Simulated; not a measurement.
# ZrBrN: guest atoms put in, part 4 of 4

Aim: for ZrBrN, relax the crystal and put Na on empty sites and find the uptake energy and the swelling.

DFT PBE+D3(BJ), scalar-relativistic, plane waves, PAW.

### 10 The output, continued: 1 Na put on empty site 1 of 1 host cells, relaxed

The log, continued:

```text
SCF 3 converged in 7 iterations: F = -16200.816272 eV  dr2 = 7.52e-8
relax step   3: F+E_penalty+E_count = -16200.81627163 eV  Δ(F+E_penalty+E_count) = -7.954e-4 eV  max|allowed force component| = 1.068e-2 eV/Å  Δτ_max = 0.0051 Å  P = -0.027 GPa  Ω = 127.736 Å³  energy of the carried Pulay correction = -3.135e-4 eV  (7 SCF iters, dr2 threshold 3.22e-7 eV, accepted)
Initial wavefunctions: pseudopotential atomic-orbital guess (no wavefunctions were taken with the density)
iter 1 solved again at ethr=2.15e-7 eV; its pass at ethr=3.10e-3 eV (dr2=1.23e-4 eV) is discarded
SCF iter   1: F=—  HF=-16200.816582 eV  |F-HF|=—  |Δ(HF+E_count)|=         —  Δρ=5.35e-5  dr2=1.94e-7  ethr=2.15e-7  ⟨swp⟩=3.6  Hψ=51693  notcnv=0
preconditioner: auto → Kerker (q_TF=auto, 2.385 Å⁻¹)  [metal: Δε(μ)=0.037 eV  Ē_g=9.592 eV  σ=0.100 eV  W_gap=0.20  n_scr=32 (ndim 8)  ℏωp=18.9 eV  f_vac=0.006  D(μ)=2.42/eV (n_scr^D=6)]
SCF iter   2: F=—  HF=-16200.816609 eV  |F-HF|=—  |Δ(HF+E_count)|=   2.73e-5  Δρ=2.72e-5  dr2=7.62e-8  ethr=3.40e-10  ⟨swp⟩=3.0  Hψ=13653  notcnv=0
SCF iter   3: F=—  HF=-16200.816622 eV  |F-HF|=—  |Δ(HF+E_count)|=   1.31e-5  Δρ=6.07e-6  dr2=3.39e-8  ethr=1.34e-10  ⟨swp⟩=2.0  Hψ=9348  notcnv=0
SCF iter   4: F=—  HF=-16200.816623 eV  |F-HF|=—  |Δ(HF+E_count)|=   4.09e-7  Δρ=2.23e-6  dr2=1.18e-8  ethr=5.95e-11  ⟨swp⟩=2.1  Hψ=8110  notcnv=0
SCF iter   5: F=—  HF=-16200.816623 eV  |F-HF|=—  |Δ(HF+E_count)|=   5.78e-8  Δρ=8.13e-7  dr2=2.89e-9  ethr=2.06e-11  ⟨swp⟩=2.1  Hψ=9761  notcnv=0
SCF iter   6: F=—  HF=-16200.816623 eV  |F-HF|=—  |Δ(HF+E_count)|=   8.04e-9  Δρ=3.21e-7  dr2=9.26e-10  ethr=5.07e-12  ⟨swp⟩=1.1  Hψ=6866  notcnv=0
SCF iter   7: F=-16200.816623 eV  HF=-16200.816623 eV  |F-HF|=7.28e-12  |Δ(HF+E_count)|=  6.73e-11  Δρ=3.09e-7  dr2=7.72e-11  ethr=1.00e-12  ⟨swp⟩=7.8  Hψ=36591  notcnv=0
SCF 4 converged in 7 iterations: F = -16200.816623 eV  dr2 = 7.72e-11
relax step   4: F+E_penalty+E_count = -16200.81662280 eV  Δ(F+E_penalty+E_count) = -3.512e-4 eV  max|allowed force component| = 1.058e-2 eV/Å  Δτ_max = 0.0000 Å  P = -0.023 GPa  Ω = 127.736 Å³  stress off target by 3.88e-2 GPa  SCF on the basis re-selected at this cell (its energy is not comparable with the rows above)  (7 SCF iters)
basis re-selected at this cell: Δ(F+E_penalty+E_count) = -3.512e-4 eV, ΔP = +0.004 GPa vs the last step (what re-selecting the basis moved, of the pressure what is left beyond the Pulay correction that the steps carried, after the strain that the cell walked since its last selection, with what the two solves' SCF thresholds leave and, on support functions, any second-order correction that the steps lacked; it is no measure of the basis error at this ecutwfc). This SCF's stress stands 3.88e-2 GPa from its target on what of the cell is left free (relax.cell.stress_tol is 1.20e-1 GPa) and its largest allowed force component is 1.06e-2 eV/Å (relax.f_tol is 2.50e-2 eV/Å): within both
SCF converged after 7 iterations
Free energy (F): -16200.816623 eV
Harris-Foulkes:  -16200.816623 eV  (|F-HF|=7.28e-12)
Internal energy: -16200.804530 eV  (E = F + TS)
E sigma→0 (E₀):  -16200.810577 eV
Entropy (-TS):   -0.012092 eV (-1.727 meV/atom)
Fermi energy:    10.957361 eV
--- Per-component energies (eV) ---
  E_band       = -437.716654
  E_kinetic    = 1322.646891
  E_local      = -4479.452083  (includes V_loc(G=0)·N_el)
  E_nonlocal   = 504.846896
  E_hartree    = 1636.307056
  E_xc         = -1016.421314
  E_vxc        = -798.370474  (∫ρ·V_xc dr)
  E_paw        = -10917.676247  (= ΣΔE_a)
  E_vpaw       = -260.001984  (= ΣTr[D̂ρ^β])
  E_aug_tail   = 0.000240  (compensation charges beyond the density's cutoff)
  E_ewald      = -3248.853656
  E_disp       = -2.202314  (pairwise vdW)
  E_smearing   = -0.012092  (= −TS)
  E_closure    = -0.000000  (closes the sum)
  Σ components = -16200.816623   (vs F -16200.816623, Δ=0.00e0)
--- Forces (eV/Å), atoms counted from 1 ---
  atom   1  Zr     0.00000000     0.00000000    -0.00766681
  atom   2  Zr     0.00000000    -0.00000000     0.00766681
  atom   3  Br     0.00000000     0.00000000    -0.00314054
  atom   4  Br     0.00000000    -0.00000000     0.00314054
  atom   5  N      0.00000000     0.00000000    -0.01057781
  atom   6  N      0.00000000    -0.00000000     0.01057781
  atom   7  Na     0.00000000    -0.00000000    -0.00000000
  max |Σ_I F_I| component: 1.73e-18 eV/Å
--- Stress (GPa, compression-positive) ---
       -0.038818       0.000000      -0.000000
        0.000000      -0.038818      -0.000000
       -0.000000      -0.000000       0.007604
  P = ⅓ Tr σ = -0.0233 GPa (-0.233 kbar)
--- Band table (eV; the first three rows and the last of 189) ---
  k-point 0: bands = ["-43.0596", "-39.3398", "-39.2399", "-17.8484", "-17.3383", "-17.3383", "-17.3082", "-17.1794", "-17.1794", "-14.9822", "-14.9822", "-14.9771", "-6.7674", "-6.5930", "-4.5483", "-4.3809", "4.0581", "4.6952", "4.9366", "4.9366", "5.1450", "5.1450", "6.1145", "6.9854", "6.9854", "7.0061", "7.0061", "7.9465", "11.3020", "11.3376", "11.3376", "11.6800", "12.7584", "12.7584", "12.9291", "14.6574"]
  k-point 1: bands = ["-43.0595", "-39.3370", "-39.2401", "-17.8458", "-17.4063", "-17.3457", "-17.2675", "-17.1960", "-17.1814", "-14.9848", "-14.9827", "-14.9763", "-6.7304", "-6.5658", "-4.4985", "-4.3354", "4.0526", "4.5103", "5.0026", "5.0990", "5.1476", "5.2461", "6.1196", "6.6776", "6.7571", "6.9151", "6.9685", "7.8984", "11.3151", "11.3811", "11.5702", "11.9066", "12.7948", "12.8777", "13.1540", "14.8321"]
  k-point 2: bands = ["-43.0593", "-39.3290", "-39.2409", "-17.8404", "-17.5073", "-17.3652", "-17.2497", "-17.2295", "-17.1872", "-14.9917", "-14.9842", "-14.9741", "-6.6288", "-6.4903", "-4.3633", "-4.2131", "4.0457", "4.3147", "5.0477", "5.1933", "5.2956", "5.5271", "6.0101", "6.0700", "6.3600", "6.7493", "6.8608", "7.6978", "11.2576", "11.4484", "12.2183", "12.4760", "12.8777", "13.1355", "13.6323", "14.8960"]
  k-point 188: bands = ["-43.0596", "-39.3398", "-39.2399", "-17.8484", "-17.3384", "-17.3384", "-17.3082", "-17.1794", "-17.1794", "-14.9822", "-14.9822", "-14.9771", "-6.7247", "-6.6411", "-4.5365", "-4.3850", "3.8614", "4.9387", "4.9387", "4.9400", "5.1430", "5.1430", "6.3013", "6.9206", "6.9206", "7.0729", "7.0729", "7.5548", "11.2954", "11.3418", "11.3418", "12.5306", "12.7325", "12.7325", "12.9919", "13.0509"]
--- Relaxed structure (3 steps of the walk, 3 accepted, 1 SCFs on fresh bases) ---
  F+E_penalty+E_count = -16200.81662280 eV   max|allowed force component| = 1.058e-2 eV/Å   (the final SCF, on the basis selected at the relaxed cell)
  cell:  # Å, volume = 127.7359 Å³
    - [1.8589045178900592, 1.073239023619221, 10.671074707431748]
    - [-1.8589045178900592, 1.073239023619221, 10.671074707431748]
    - [5.720802992766113e-34, -2.146478047785693, 10.671074707376707]
  atoms:
    - { symbol: Zr, position: [0.8613224913073065, 0.8613224913073065, 0.8613224913073065] }
    - { symbol: Zr, position: [0.12236741989269363, 0.12236741989269363, 0.12236741989269362] }
    - { symbol: Br, position: [0.5999646598563866, 0.5999646598563866, 0.5999646598563866] }
    - { symbol: Br, position: [0.38372525134361346, 0.38372525134361346, 0.3837252513436135] }
    - { symbol: N, position: [0.7945939235792329, 0.7945939235792329, 0.7945939235792329] }
    - { symbol: N, position: [0.18909598762076724, 0.18909598762076724, 0.18909598762076724] }
    - { symbol: Na, position: [-0.0081550444, -0.0081550444, -0.008155044400000002] }
```

Run time: 88 s. Hardware: 2 threads of Intel Xeon Platinum 8488C (Sapphire Rapids), shared host; peak memory 0.97 GiB.

Step by step:

| step | energy from step 1 (eV/cell) | largest force component (eV/Å) | pressure (GPa) | volume (Å³) |
| --- | --- | --- | --- | --- |
| 1 | 0.0000 | 0.0364 | 0.16 | 127.40 |
| 2 | 0.0005 | 0.0718 | -0.08 | 127.97 |
| 3 | -0.0003 | 0.0107 | -0.03 | 127.74 |
| 4 | -0.0007 | 0.0106 | -0.02 | 127.74 |

Step 1 is the start. Step 4 repeats the geometry before on a plane-wave basis chosen anew for that cell, so the energy can jump there without any move; the table keeps such jumps.

| input's cell | before | after | change |
| --- | --- | --- | --- |
| a (Å) | 10.856 | 10.885 | +0.3 % |
| b (Å) | 10.856 | 10.885 | +0.3 % |
| c (Å) | 10.856 | 10.885 | +0.3 % |
| α (°) | 19.72 | 19.67 | -0.05° |
| β (°) | 19.72 | 19.67 | -0.05° |
| γ (°) | 19.72 | 19.67 | -0.05° |
| volume (Å³/atom) | 18.20 | 18.25 | +0.3 % |

The largest move, 0.01 Å, apart from the change of the cell, is shared by several atoms, Br3 among them.

Axes a, b and c in the maps are those of this run's conventional cell (a, b, c = 3.718, 3.718, 32.013 Å).

Density in a lattice plane of the grid's cell (edges 3.72 and 32.01 Å, at 0.000 of the third edge), which holds Zr and Br and N and Na.

Values in e/Å³, 12 rows by 6 columns:
```
 0.05  0.08  0.20  0.31  0.20  0.08
 1.07  0.40  0.17  0.18  0.17  0.40
 0.07  0.07  0.11  0.16  0.11  0.07
 0.02  0.03  0.04  0.07  0.04  0.02
 1.02  0.96  0.20  0.06  0.20  0.96
 0.06  0.08  0.17  0.26  0.17  0.08
 0.53  0.32  0.11  0.07  0.11  0.32
 0.09  0.06  0.04  0.05  0.04  0.06
 0.03  0.06  0.20  0.34  0.20  0.06
 1.17  0.52  0.17  0.14  0.17  0.52
 0.17  0.11  0.11  0.13  0.11  0.11
14.88  1.04  0.04  0.04  0.04  1.05
```
Columns run along the first of these edges and rows up along the second, over one cell in 6 and 12 even steps from the bottom left corner. Atoms in the plane (fractional): Zr at (1.00, 0.86), Zr at (1.00, 0.12), Br at (1.00, 0.60), Br at (0.00, 0.38), N at (1.00, 0.79), N at (1.00, 0.19), Na at (1.00, 0.99).

ELF in the same plane.

Ten even steps from '0' (0.01) to '9' (0.87):
```
017971
101210
681618
191219
101310
017971
530003
088088
210101
111111
001210
497079
982028
003330
007970
591219
511412
950105
028982
460006
```
Columns run along the first of these edges and rows up along the second, over one cell in 6 and 20 even steps from the bottom left corner. Atoms in the plane (fractional): Zr at (1.00, 0.86), Zr at (1.00, 0.12), Br at (1.00, 0.60), Br at (0.00, 0.38), N at (1.00, 0.79), N at (1.00, 0.19), Na at (1.00, 0.99).

Both are smooth fields of the valence electrons: close to the nuclei they are not physical.

Outside the cores ELF peaks at 0.89 in the shell around Br, 0.9 Å from Br; 0.84 in the shell around N, 0.6 Å from N.

### 11 Comparison

Reference energies from separate runs at this level: Na metal -1486.578 eV an atom. All energies are at zero smearing, without zero-point or thermal terms.

| case | formula | energy (eV/cell) | energy per guest taken up (eV) | mean voltage (V) | ΔV (%) | Δ of the computed cell's vectors (%) | space group | gap (eV) |
| --- | --- | --- | --- | --- | --- | --- | --- | --- |
| 1 Na put on empty site 1 in one host cell | NaZr2Br2N2 | -16200.8106 | -0.43 | 0.43 | +14.4 | +9.0 +9.0 +9.0 | R-3m | 0 |

Surroundings of the first guest after relaxing: case 1, 6 host atoms (Br) from 2.85 Å.

### 12 What came out

What follows sums up all 4 parts. 

```
                                        quantity                                                                        value
                     relaxed cell (conventional)  a = 3.635 Å, b = 3.635 Å, c = 29.276 Å, α = 90.00°, β = 90.00°, γ = 120.00°
                            space group (0.01 Å)                                                               R-3m (No. 166)
                                          volume                                                                18.61 Å³/atom
       1 Na put on empty site 1 in one host cell                                  -0.43 eV (0.43 V), volume +14.4 %, gap 0 eV
step 4, run with ecutwfc 300 eV (against step 3)               +113.6 meV/atom; the largest force goes from 0.01 to 0.06 eV/Å
```

In words: The cell shrank by 4.9 % in volume on relaxing. Uptake of Na from Na metal is favourable, by 0.43 eV at best (0.43 V), with the volume changing by +14.4 %. The host's gap of 1.44 eV closes in at least one case: the change in the count of electrons leaves a band partly filled. The final runs have no spin polarisation, so no magnetic state was tried and one may lie lower.
